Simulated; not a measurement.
**CuO: convergence and cost**

The task, for CuO: test the mixing step.

Method: DFT PBE, scalar-relativistic, plane waves, PAW.

2 further runs of the same task are left out: 1 that didn't finish, 1 set aside as unsound or not needed. Runs told in other sessions of the task aren't counted.

**1. The system as given**

Symmetry: Cccm, No. 66, orthorhombic system. The conventional cell has a = 3.982 Å, b = 4.307 Å, c = 5.156 Å, α = 90.00°, β = 90.00°, γ = 90.00°. Cu (site symmetry 2/m) is surrounded by 4 O at 1.95 Å. O (site symmetry 222) has 4 Cu at 1.95 Å in its first shell of neighbours.

As a file:

```xyz
4
Lattice="1.9910 -2.1536 0.0000 1.9910 2.1536 0.0000 0.0000 0.0000 5.1559" Properties=species:S:1:pos:R:3 pbc="T T T"
Cu    0.9955    1.0768    0.0000
Cu    0.9955   -1.0768    2.5780
O     1.9910    0.0000    1.2890
O     1.9910    0.0000    3.8669
```

Source of the structure: the Materials Project (structure only). It is taken as it stands there.

**2. The base run, which the others are set against**

input.yaml reads:

```yaml
crystal:
  lattice:
    - [1.990968, -2.15355, 0.0]
    - [1.990968, 2.15355, 0.0]
    - [0.0, 0.0, 5.155928]
  atoms:
    - { symbol: Cu, position: [0.0, 0.5, 0.0] }
    - { symbol: Cu, position: [0.5, 0.0, 0.5] }
    - { symbol: O, position: [0.5, 0.5, 0.25] }
    - { symbol: O, position: [0.5, 0.5, 0.75] }
basis:
  ecutwfc: 420
kpoints:
  mp_grid: { grid: [14, 14, 8] }
hamiltonian:
  xc: pbe
scf:
  occupations: { method: gaussian, width: 0.1 }
output:
  forces: true
  stress: true
  eigenvalues: true
  populations: true
```

It was run beforehand and gave: -3595.6387 eV/atom at zero smearing, pressure 1.41 GPa, largest force 0.000 eV/Å, no gap on the mesh, in 7 SCF cycles and 20 s.

**3. Mixing step: 0.02**

Edit input.yaml of step 2 so:

```diff
@@ -18,2 +18,6 @@
   occupations: { method: gaussian, width: 0.1 }
+  mixing: { beta: 0.02 }
+  max_iter: 120
+  lower_state_search: "off"
+  initial_density: { chi_scale: 0, normalization: atom }
 output:
@@ -22,2 +26 @@
   eigenvalues: true
-  populations: true
```

Launch:

```bash
dft run input.yaml --threads 1 --pin off --max-ram 2560MiB --backend cpu --events-out ev --progress --plain --runs-dir out
```

Output:

```text
Warning: RAYON_NUM_THREADS=1 ignored (pool sized by the plan → 1); use --threads N
Engine: dft, aarch64-unknown-linux-gnu
Pseudopotentials: kind: paw
Pseudopotential: Cu, paw, valence charge 19, recommended cutoff 420 eV (normal), Cu.paw
Pseudopotential: O, paw, valence charge 6, recommended cutoff 420 eV (normal), O.paw
Functional definition: PBE
  parameter kappa = 0.804
  parameter beta = 0.06672455060314922
  exchange = pbe_x(kappa = kappa, mu = beta*pi^2/3)
  correlation = pbe_c(beta = beta)
Crystal: 4 atoms, lattice volume = 44.214 Å³
Basis set: ecut = 420 eV, 841 PW (Γ), exchange–correlation on 40×40×72 points (8 copies of the dense FFT grid, shifted against one another)
Bands: 30, of which v1, the nominal top of the filled ones, is band 25 counted from 1 (24 counted from 0)
Symmetry: 8 space group operations
Space group: Cccm (ITA 66), of the structure as read, at distance tolerance 3.5e-5 Å
k-points: 285 of 1568
Non-local potential: Cu, projectors of the file, l = 0: 3, l = 1: 2, l = 2: 3, l = 3: 1
Non-local potential: O, projectors of the file, l = 0: 2, l = 1: 2, l = 2: 1
PAW form: soft (Blöchl's): semilocal exchange-correlation on the pseudo side does not see the compensation charge
PAW one-centre angular grid: Cu, 590 points (default); XC on 64 Gauss nodes
PAW one-centre angular grid: O, 110 points (default); XC on 64 Gauss nodes
Initial density: superposition of atomic densities (neutral atoms: chi_scale 0, normalization atom)
Initial wavefunctions: pseudopotential atomic-orbital guess
Functional: x = pbe(κ = 0.804, μ = 0.2195149727645171), c = pbe(β = 0.06672455060314922)
SCF iter   1: F=—  HF=-14388.887268 eV  |F-HF|=—  |Δ(HF+E_count)|=         —  Δρ=2.99e-1  dr2=3.27e1  ethr=3.10e-3  ⟨swp⟩=4.7  Hψ=28611  notcnv=0
preconditioner: auto → Kerker (q_TF=auto, 2.785 Å⁻¹)  [metal: Δε(μ)=0.007 eV  Ē_g=10.836 eV  σ=0.100 eV  W_gap=0.04  n_scr=16 (ndim 8)  ℏωp=32.6 eV  f_vac=0.004  D(μ)=5.74/eV (n_scr^D=86)]
SCF iter   2: F=—  HF=-14388.294576 eV  |F-HF|=—  |Δ(HF+E_count)|=   5.93e-1  Δρ=2.82e-1  dr2=2.95e1  ethr=3.10e-3  ⟨swp⟩=1.9  Hψ=11295  notcnv=0
SCF iter   3: F=—  HF=-14383.145733 eV  |F-HF|=—  |Δ(HF+E_count)|=    5.15e0  Δρ=4.89e-2  dr2=1.12e0  ethr=3.10e-3  ⟨swp⟩=3.5  Hψ=19334  notcnv=0  defer=1
SCF iter   4: F=—  HF=-14382.749174 eV  |F-HF|=—  |Δ(HF+E_count)|=   3.97e-1  Δρ=3.81e-2  dr2=6.18e-1  ethr=2.25e-3  ⟨swp⟩=2.9  Hψ=15487  notcnv=0  defer=63
SCF iter   5: F=—  HF=-14382.551007 eV  |F-HF|=—  |Δ(HF+E_count)|=   1.98e-1  Δρ=2.11e-2  dr2=8.36e-2  ethr=1.24e-3  ⟨swp⟩=2.0  Hψ=12132  notcnv=0  defer=72
SCF iter   6: F=—  HF=-14382.560002 eV  |F-HF|=—  |Δ(HF+E_count)|=   9.00e-3  Δρ=8.80e-3  dr2=2.12e-2  ethr=1.67e-4  ⟨swp⟩=2.1  Hψ=14233  notcnv=0  defer=72
SCF iter   7: F=—  HF=-14382.560627 eV  |F-HF|=—  |Δ(HF+E_count)|=   6.25e-4  Δρ=2.17e-3  dr2=2.02e-3  ethr=4.23e-5  ⟨swp⟩=2.1  Hψ=11879  notcnv=0  defer=72
SCF iter   8: F=—  HF=-14382.561290 eV  |F-HF|=—  |Δ(HF+E_count)|=   6.64e-4  Δρ=1.34e-3  dr2=8.43e-4  ethr=4.05e-6  ⟨swp⟩=2.0  Hψ=12217  notcnv=0  defer=72
SCF iter   9: F=—  HF=-14382.561355 eV  |F-HF|=—  |Δ(HF+E_count)|=   6.45e-5  Δρ=2.69e-4  dr2=4.56e-5  ethr=1.69e-6  ⟨swp⟩=2.3  Hψ=12391  notcnv=0  defer=72
SCF iter  10: F=—  HF=-14382.561223 eV  |F-HF|=—  |Δ(HF+E_count)|=   1.32e-4  Δρ=9.83e-5  dr2=3.94e-6  ethr=9.12e-8  ⟨swp⟩=2.1  Hψ=12231  notcnv=0  defer=72
SCF iter  11: F=-14382.561224 eV  HF=-14382.561224 eV  |F-HF|=3.88e-8  |Δ(HF+E_count)|=   3.25e-7  Δρ=1.32e-5  dr2=7.57e-8  ethr=2.00e-10  ⟨swp⟩=4.4  Hψ=38804  notcnv=0
the search or the solves at the SCF's close seem to have found levels that the self-consistency loop had missed (the run counts 2). By its estimate they hold under 1e-12 electrons; where the run keeps them, the occupations were computed again with them
SCF 1 converged in 11 iterations: F = -14382.561224 eV  dr2 = 7.57e-8
SCF converged after 11 iterations
Free energy (F): -14382.561224 eV
Harris-Foulkes:  -14382.561224 eV  (|F-HF|=3.88e-8)
Internal energy: -14382.548126 eV  (E = F + TS)
E sigma→0 (E₀):  -14382.554675 eV
Entropy (-TS):   -0.013097 eV (-3.274 meV/atom)
Fermi energy:    10.918607 eV
--- Per-component energies (eV) ---
  E_band       = -924.962500
  E_kinetic    = 941.551814
  E_local      = -10139.805372  (includes V_loc(G=0)·N_el)
  E_nonlocal   = 876.041763
  E_hartree    = 4389.401568
  E_xc         = -323.462331
  E_vxc        = -415.157630  (∫ρ·V_xc dr)
  E_paw        = -3637.377359  (= ΣΔE_a)
  E_vpaw       = -966.399306  (= ΣTr[D̂ρ^β])
  E_aug_tail   = 0.005607  (compensation charges beyond the density's cutoff)
  E_ewald      = -6488.903815
  E_smearing   = -0.013097  (= −TS)
  E_closure    = -0.000000  (closes the sum)
  Σ components = -14382.561224   (vs F -14382.561224, Δ=0.00e0)
--- Forces (eV/Å), atoms counted from 1 ---
  atom   1  Cu     0.00000000    -0.00000000    -0.00000000
  atom   2  Cu     0.00000000     0.00000000     0.00000000
  atom   3  O      0.00000000     0.00000000     0.00000000
  atom   4  O      0.00000000     0.00000000    -0.00000000
  max |Σ_I F_I| component: 2.52e-29 eV/Å
--- Stress (GPa, compression-positive) ---
        2.053636      -0.000000       0.000000
       -0.000000       0.948864       0.000000
        0.000000       0.000000       1.225600
  P = ⅓ Tr σ = 1.4094 GPa (14.094 kbar)
--- Band table (eV; the first three rows and the last of 285) ---
  k-point 0: bands = ["-101.8071", "-101.8067", "-59.3031", "-59.3028", "-59.2687", "-59.2630", "-58.9618", "-58.9615", "-8.9357", "-7.6272", "2.7557", "5.3941", "5.5557", "7.1835", "7.4360", "7.4478", "7.6256", "7.9079", "8.3723", "8.4905", "8.5402", "8.5539", "8.6135", "9.0009", "11.4823", "11.6672", "12.2941", "16.9848", "18.1652", "24.2192"]
  k-point 1: bands = ["-101.8071", "-101.8068", "-59.3031", "-59.3028", "-59.2685", "-59.2632", "-58.9618", "-58.9615", "-8.8942", "-7.6883", "2.9091", "5.4048", "5.5555", "7.1740", "7.3560", "7.3615", "7.5824", "7.6260", "8.4460", "8.5457", "8.6102", "8.6178", "8.6874", "8.9627", "11.4184", "11.5966", "12.5158", "16.4878", "18.7943", "24.2673"]
  k-point 2: bands = ["-101.8071", "-101.8068", "-59.3030", "-59.3028", "-59.2679", "-59.2639", "-58.9618", "-58.9615", "-8.7732", "-7.8557", "3.3499", "5.4340", "5.5523", "6.6953", "7.1995", "7.2030", "7.3671", "7.6216", "8.5069", "8.5555", "8.6008", "8.8623", "8.9014", "8.9770", "11.2528", "11.4071", "13.0480", "15.7528", "19.9043", "24.4151"]
  k-point 284: bands = ["-101.8058", "-101.8058", "-59.3141", "-59.3141", "-59.2638", "-59.2638", "-58.9704", "-58.9704", "-7.5807", "-7.5807", "4.9353", "4.9353", "5.2807", "5.2807", "5.4662", "5.4662", "8.0242", "8.0242", "8.5650", "8.5650", "9.0061", "9.0061", "9.5012", "9.5012", "10.4049", "10.4049", "14.9196", "14.9196", "20.9518", "20.9518"]
```

It took 27 s on 1 thread of Arm Neoverse V1, shared host; peak memory 0.5 GiB.

Read-out: -3595.6387 eV/atom at zero smearing, pressure 1.41 GPa and no gap on the mesh.

**4. Mixing step set to 0.05**

Edit input.yaml of step 3 so:

```diff
@@ -18,3 +18,3 @@
   occupations: { method: gaussian, width: 0.1 }
-  mixing: { beta: 0.02 }
+  mixing: { beta: 0.05 }
   max_iter: 120
```

Launch:

```bash
dft run input.yaml --threads 1 --pin off --max-ram 2560MiB --backend cpu --events-out ev --progress --plain --runs-dir out
```

Output:

```text
Warning: RAYON_NUM_THREADS=1 ignored (pool sized by the plan → 1); use --threads N
[... 9 set-up lines as earlier in the session ...]
Crystal: 4 atoms, lattice volume = 44.214 Å³
Basis set: ecut = 420 eV, 841 PW (Γ), exchange–correlation on 40×40×72 points (8 copies of the dense FFT grid, shifted against one another)
Bands: 30, of which v1, the nominal top of the filled ones, is band 25 counted from 1 (24 counted from 0)
[... 2 set-up lines as earlier in the session ...]
k-points: 285 of 1568
[... 8 set-up lines as earlier in the session ...]
SCF iter   1: F=—  HF=-14388.887268 eV  |F-HF|=—  |Δ(HF+E_count)|=         —  Δρ=2.99e-1  dr2=3.27e1  ethr=3.10e-3  ⟨swp⟩=4.7  Hψ=28611  notcnv=0
preconditioner: auto → Kerker (q_TF=auto, 2.785 Å⁻¹)  [metal: Δε(μ)=0.007 eV  Ē_g=10.836 eV  σ=0.100 eV  W_gap=0.04  n_scr=16 (ndim 8)  ℏωp=32.6 eV  f_vac=0.004  D(μ)=5.74/eV (n_scr^D=86)]
SCF iter   2: F=—  HF=-14387.472452 eV  |F-HF|=—  |Δ(HF+E_count)|=    1.41e0  Δρ=2.57e-1  dr2=2.51e1  ethr=3.10e-3  ⟨swp⟩=2.0  Hψ=12017  notcnv=0  defer=1
SCF iter   3: F=—  HF=-14383.103937 eV  |F-HF|=—  |Δ(HF+E_count)|=    4.37e0  Δρ=4.82e-2  dr2=1.09e0  ethr=3.10e-3  ⟨swp⟩=3.3  Hψ=18158  notcnv=0  defer=1
SCF iter   4: F=—  HF=-14382.652820 eV  |F-HF|=—  |Δ(HF+E_count)|=   4.51e-1  Δρ=3.10e-2  dr2=3.56e-1  ethr=2.17e-3  ⟨swp⟩=3.0  Hψ=15986  notcnv=0  defer=63
SCF iter   5: F=—  HF=-14382.546549 eV  |F-HF|=—  |Δ(HF+E_count)|=   1.06e-1  Δρ=1.91e-2  dr2=6.83e-2  ethr=7.11e-4  ⟨swp⟩=3.0  Hψ=16279  notcnv=0  defer=79
SCF iter   6: F=—  HF=-14382.561898 eV  |F-HF|=—  |Δ(HF+E_count)|=   1.53e-2  Δρ=7.80e-3  dr2=1.74e-2  ethr=1.37e-4  ⟨swp⟩=2.0  Hψ=13991  notcnv=0  defer=79
SCF iter   7: F=—  HF=-14382.560509 eV  |F-HF|=—  |Δ(HF+E_count)|=   1.39e-3  Δρ=1.56e-3  dr2=1.02e-3  ethr=3.48e-5  ⟨swp⟩=2.0  Hψ=13012  notcnv=0  defer=79
SCF iter   8: F=—  HF=-14382.561358 eV  |F-HF|=—  |Δ(HF+E_count)|=   8.49e-4  Δρ=8.75e-4  dr2=4.19e-4  ethr=2.04e-6  ⟨swp⟩=2.1  Hψ=11275  notcnv=0  defer=79
SCF iter   9: F=—  HF=-14382.561362 eV  |F-HF|=—  |Δ(HF+E_count)|=   3.60e-6  Δρ=2.72e-4  dr2=2.89e-5  ethr=8.37e-7  ⟨swp⟩=2.1  Hψ=12222  notcnv=0  defer=79
SCF iter  10: F=—  HF=-14382.561224 eV  |F-HF|=—  |Δ(HF+E_count)|=   1.38e-4  Δρ=8.28e-5  dr2=2.74e-6  ethr=5.77e-8  ⟨swp⟩=1.5  Hψ=10365  notcnv=0  defer=79
SCF iter  11: F=—  HF=-14382.561224 eV  |F-HF|=—  |Δ(HF+E_count)|=   7.07e-8  Δρ=2.02e-5  dr2=1.33e-7  ethr=5.47e-9  ⟨swp⟩=2.5  Hψ=12836  notcnv=0  defer=79
SCF iter  12: F=-14382.561224 eV  HF=-14382.561224 eV  |F-HF|=6.12e-9  |Δ(HF+E_count)|=   2.92e-8  Δρ=8.02e-6  dr2=1.85e-8  ethr=2.00e-10  ⟨swp⟩=5.3  Hψ=29926  notcnv=0
the search or the solves at the SCF's close seem to have found levels that the self-consistency loop had missed (the run counts 2). By its estimate they hold under 1e-12 electrons; where the run keeps them, the occupations were computed again with them
SCF 1 converged in 12 iterations: F = -14382.561224 eV  dr2 = 1.85e-8
SCF converged after 12 iterations
Free energy (F): -14382.561224 eV
Harris-Foulkes:  -14382.561224 eV  (|F-HF|=6.12e-9)
Internal energy: -14382.548126 eV  (E = F + TS)
E sigma→0 (E₀):  -14382.554675 eV
Entropy (-TS):   -0.013097 eV (-3.274 meV/atom)
Fermi energy:    10.918770 eV
--- Per-component energies (eV) ---
  E_band       = -924.955278
  E_kinetic    = 941.551151
  E_local      = -10139.790376  (includes V_loc(G=0)·N_el)
  E_nonlocal   = 876.039078
  E_hartree    = 4389.389643
  E_xc         = -323.462621
  E_vxc        = -415.158037  (∫ρ·V_xc dr)
  E_paw        = -3637.376794  (= ΣΔE_a)
  E_vpaw       = -966.394062  (= ΣTr[D̂ρ^β])
  E_aug_tail   = 0.005607  (compensation charges beyond the density's cutoff)
  E_ewald      = -6488.903815
  E_smearing   = -0.013097  (= −TS)
  E_closure    = -0.000000  (closes the sum)
  Σ components = -14382.561224   (vs F -14382.561224, Δ=0.00e0)
--- Forces (eV/Å), atoms counted from 1 ---
  atom   1  Cu     0.00000000     0.00000000    -0.00000000
  atom   2  Cu     0.00000000     0.00000000     0.00000000
  atom   3  O      0.00000000     0.00000000     0.00000000
  atom   4  O      0.00000000     0.00000000    -0.00000000
  max |Σ_I F_I| component: 3.16e-30 eV/Å
--- Stress (GPa, compression-positive) ---
        2.053598      -0.000000       0.000000
       -0.000000       0.948827       0.000000
        0.000000       0.000000       1.226205
  P = ⅓ Tr σ = 1.4095 GPa (14.095 kbar)
--- Band table (eV; the first three rows and the last of 285) ---
  k-point 0: bands = ["-101.8069", "-101.8066", "-59.3029", "-59.3026", "-59.2685", "-59.2628", "-58.9617", "-58.9613", "-8.9356", "-7.6271", "2.7558", "5.3943", "5.5558", "7.1836", "7.4361", "7.4480", "7.6257", "7.9080", "8.3725", "8.4906", "8.5403", "8.5541", "8.6136", "9.0010", "11.4825", "11.6674", "12.2942", "16.9849", "18.1653", "24.2192"]
  k-point 1: bands = ["-101.8069", "-101.8066", "-59.3029", "-59.3026", "-59.2683", "-59.2631", "-58.9617", "-58.9613", "-8.8940", "-7.6882", "2.9093", "5.4049", "5.5556", "7.1742", "7.3561", "7.3617", "7.5826", "7.6261", "8.4462", "8.5459", "8.6103", "8.6179", "8.6875", "8.9628", "11.4186", "11.5968", "12.5159", "16.4879", "18.7944", "24.2673"]
  k-point 2: bands = ["-101.8069", "-101.8066", "-59.3029", "-59.3026", "-59.2677", "-59.2637", "-58.9617", "-58.9614", "-8.7731", "-7.8555", "3.3500", "5.4341", "5.5524", "6.6955", "7.1997", "7.2031", "7.3672", "7.6217", "8.5070", "8.5557", "8.6009", "8.8624", "8.9016", "8.9772", "11.2530", "11.4072", "13.0481", "15.7529", "19.9044", "24.4150"]
  k-point 284: bands = ["-101.8057", "-101.8057", "-59.3139", "-59.3139", "-59.2636", "-59.2636", "-58.9703", "-58.9703", "-7.5806", "-7.5806", "4.9354", "4.9354", "5.2808", "5.2808", "5.4663", "5.4663", "8.0243", "8.0243", "8.5652", "8.5652", "9.0063", "9.0063", "9.5014", "9.5014", "10.4051", "10.4051", "14.9196", "14.9196", "20.9519", "20.9519"]
```

Wall time 28 s (1 thread of Arm Neoverse V1, shared host); peak memory 0.5 GiB.

This run gives -3595.6387 eV/atom at zero smearing, pressure 1.41 GPa and no gap on the mesh.

**5. Mixing step: 0.1**

Edit input.yaml of step 4 so:

```diff
@@ -18,3 +18,3 @@
   occupations: { method: gaussian, width: 0.1 }
-  mixing: { beta: 0.05 }
+  mixing: { beta: 0.1 }
   max_iter: 120
```

Launch:

```bash
dft run input.yaml --threads 1 --pin off --max-ram 2560MiB --backend cpu --events-out ev --progress --plain --runs-dir out
```

Output:

```text
Warning: RAYON_NUM_THREADS=1 ignored (pool sized by the plan → 1); use --threads N
[... 9 set-up lines as earlier in the session ...]
Crystal: 4 atoms, lattice volume = 44.214 Å³
Basis set: ecut = 420 eV, 841 PW (Γ), exchange–correlation on 40×40×72 points (8 copies of the dense FFT grid, shifted against one another)
Bands: 30, of which v1, the nominal top of the filled ones, is band 25 counted from 1 (24 counted from 0)
[... 2 set-up lines as earlier in the session ...]
k-points: 285 of 1568
[... 8 set-up lines as earlier in the session ...]
SCF iter   1: F=—  HF=-14388.887268 eV  |F-HF|=—  |Δ(HF+E_count)|=         —  Δρ=2.99e-1  dr2=3.27e1  ethr=3.10e-3  ⟨swp⟩=4.7  Hψ=28611  notcnv=0
preconditioner: auto → Kerker (q_TF=auto, 2.785 Å⁻¹)  [metal: Δε(μ)=0.007 eV  Ē_g=10.836 eV  σ=0.100 eV  W_gap=0.04  n_scr=16 (ndim 8)  ℏωp=32.6 eV  f_vac=0.004  D(μ)=5.74/eV (n_scr^D=86)]
SCF iter   2: F=—  HF=-14386.281186 eV  |F-HF|=—  |Δ(HF+E_count)|=    2.61e0  Δρ=2.15e-1  dr2=1.85e1  ethr=3.10e-3  ⟨swp⟩=2.0  Hψ=14772  notcnv=0  defer=1
SCF iter   3: F=—  HF=-14383.054440 eV  |F-HF|=—  |Δ(HF+E_count)|=    3.23e0  Δρ=4.75e-2  dr2=1.06e0  ethr=3.10e-3  ⟨swp⟩=2.7  Hψ=17307  notcnv=0  defer=9
SCF iter   4: F=—  HF=-14382.603323 eV  |F-HF|=—  |Δ(HF+E_count)|=   4.51e-1  Δρ=2.70e-2  dr2=2.38e-1  ethr=2.11e-3  ⟨swp⟩=3.0  Hψ=16069  notcnv=0  defer=63
SCF iter   5: F=—  HF=-14382.548238 eV  |F-HF|=—  |Δ(HF+E_count)|=   5.51e-2  Δρ=1.80e-2  dr2=6.22e-2  ethr=4.76e-4  ⟨swp⟩=2.0  Hψ=13824  notcnv=0  defer=78
SCF iter   6: F=—  HF=-14382.562412 eV  |F-HF|=—  |Δ(HF+E_count)|=   1.42e-2  Δρ=5.28e-3  dr2=9.86e-3  ethr=1.24e-4  ⟨swp⟩=2.0  Hψ=14139  notcnv=0  defer=85
SCF iter   7: F=—  HF=-14382.561003 eV  |F-HF|=—  |Δ(HF+E_count)|=   1.41e-3  Δρ=1.46e-3  dr2=1.10e-3  ethr=1.97e-5  ⟨swp⟩=2.0  Hψ=12923  notcnv=0  defer=85
SCF iter   8: F=—  HF=-14382.561339 eV  |F-HF|=—  |Δ(HF+E_count)|=   3.36e-4  Δρ=6.77e-4  dr2=2.67e-4  ethr=2.21e-6  ⟨swp⟩=2.1  Hψ=12630  notcnv=0  defer=85
SCF iter   9: F=—  HF=-14382.561359 eV  |F-HF|=—  |Δ(HF+E_count)|=   2.05e-5  Δρ=2.33e-4  dr2=2.07e-5  ethr=5.34e-7  ⟨swp⟩=2.1  Hψ=12219  notcnv=0  defer=85
SCF iter  10: F=—  HF=-14382.561223 eV  |F-HF|=—  |Δ(HF+E_count)|=   1.36e-4  Δρ=5.57e-5  dr2=1.28e-6  ethr=4.14e-8  ⟨swp⟩=1.7  Hψ=11403  notcnv=0  defer=85
SCF iter  11: F=—  HF=-14382.561224 eV  |F-HF|=—  |Δ(HF+E_count)|=   1.70e-7  Δρ=2.59e-5  dr2=2.08e-7  ethr=2.57e-9  ⟨swp⟩=2.0  Hψ=12387  notcnv=0  defer=85
SCF iter  12: F=-14382.561224 eV  HF=-14382.561224 eV  |F-HF|=6.03e-9  |Δ(HF+E_count)|=   1.06e-8  Δρ=4.56e-6  dr2=9.00e-9  ethr=2.00e-10  ⟨swp⟩=5.4  Hψ=30648  notcnv=0
the search or the solves at the SCF's close seem to have found levels that the self-consistency loop had missed (the run counts 2). By its estimate they hold under 1e-12 electrons; where the run keeps them, the occupations were computed again with them
SCF 1 converged in 12 iterations: F = -14382.561224 eV  dr2 = 9.00e-9
SCF converged after 12 iterations
Free energy (F): -14382.561224 eV
Harris-Foulkes:  -14382.561224 eV  (|F-HF|=6.03e-9)
Internal energy: -14382.548126 eV  (E = F + TS)
E sigma→0 (E₀):  -14382.554675 eV
Entropy (-TS):   -0.013097 eV (-3.274 meV/atom)
Fermi energy:    10.918716 eV
--- Per-component energies (eV) ---
  E_band       = -924.958149
  E_kinetic    = 941.550832
  E_local      = -10139.800072  (includes V_loc(G=0)·N_el)
  E_nonlocal   = 876.039867
  E_hartree    = 4389.397970
  E_xc         = -323.462333
  E_vxc        = -415.157653  (∫ρ·V_xc dr)
  E_paw        = -3637.376183  (= ΣΔE_a)
  E_vpaw       = -966.394687  (= ΣTr[D̂ρ^β])
  E_aug_tail   = 0.005607  (compensation charges beyond the density's cutoff)
  E_ewald      = -6488.903815
  E_smearing   = -0.013097  (= −TS)
  E_closure    = -0.000000  (closes the sum)
  Σ components = -14382.561224   (vs F -14382.561224, Δ=0.00e0)
--- Forces (eV/Å), atoms counted from 1 ---
  atom   1  Cu     0.00000000     0.00000000    -0.00000000
  atom   2  Cu     0.00000000     0.00000000     0.00000000
  atom   3  O      0.00000000     0.00000000     0.00000000
  atom   4  O      0.00000000     0.00000000    -0.00000000
  max |Σ_I F_I| component: 2.52e-29 eV/Å
--- Stress (GPa, compression-positive) ---
        2.053517      -0.000000       0.000000
       -0.000000       0.948768       0.000000
        0.000000       0.000000       1.226074
  P = ⅓ Tr σ = 1.4095 GPa (14.095 kbar)
--- Band table (eV; the first three rows and the last of 285) ---
  k-point 0: bands = ["-101.8070", "-101.8067", "-59.3030", "-59.3027", "-59.2686", "-59.2629", "-58.9618", "-58.9614", "-8.9356", "-7.6271", "2.7558", "5.3942", "5.5558", "7.1836", "7.4361", "7.4479", "7.6257", "7.9079", "8.3724", "8.4906", "8.5403", "8.5540", "8.6136", "9.0009", "11.4824", "11.6674", "12.2942", "16.9849", "18.1653", "24.2192"]
  k-point 1: bands = ["-101.8070", "-101.8067", "-59.3030", "-59.3027", "-59.2684", "-59.2631", "-58.9618", "-58.9614", "-8.8941", "-7.6882", "2.9092", "5.4049", "5.5556", "7.1741", "7.3561", "7.3616", "7.5825", "7.6261", "8.4461", "8.5458", "8.6102", "8.6179", "8.6874", "8.9627", "11.4186", "11.5967", "12.5158", "16.4879", "18.7944", "24.2673"]
  k-point 2: bands = ["-101.8070", "-101.8067", "-59.3029", "-59.3027", "-59.2678", "-59.2638", "-58.9617", "-58.9615", "-8.7731", "-7.8555", "3.3500", "5.4341", "5.5523", "6.6954", "7.1996", "7.2031", "7.3672", "7.6216", "8.5070", "8.5556", "8.6009", "8.8624", "8.9015", "8.9771", "11.2529", "11.4072", "13.0480", "15.7529", "19.9043", "24.4150"]
  k-point 284: bands = ["-101.8058", "-101.8058", "-59.3140", "-59.3140", "-59.2637", "-59.2637", "-58.9704", "-58.9704", "-7.5806", "-7.5806", "4.9354", "4.9354", "5.2808", "5.2808", "5.4663", "5.4663", "8.0243", "8.0243", "8.5651", "8.5651", "9.0062", "9.0062", "9.5013", "9.5013", "10.4050", "10.4050", "14.9196", "14.9196", "20.9518", "20.9518"]
```

Run time: 27 s. Hardware: 1 thread of Arm Neoverse V1, shared host; peak memory 0.5 GiB.

This run gives -3595.6387 eV/atom at zero smearing, pressure 1.41 GPa and no gap on the mesh.

[end of part 1 of 2]
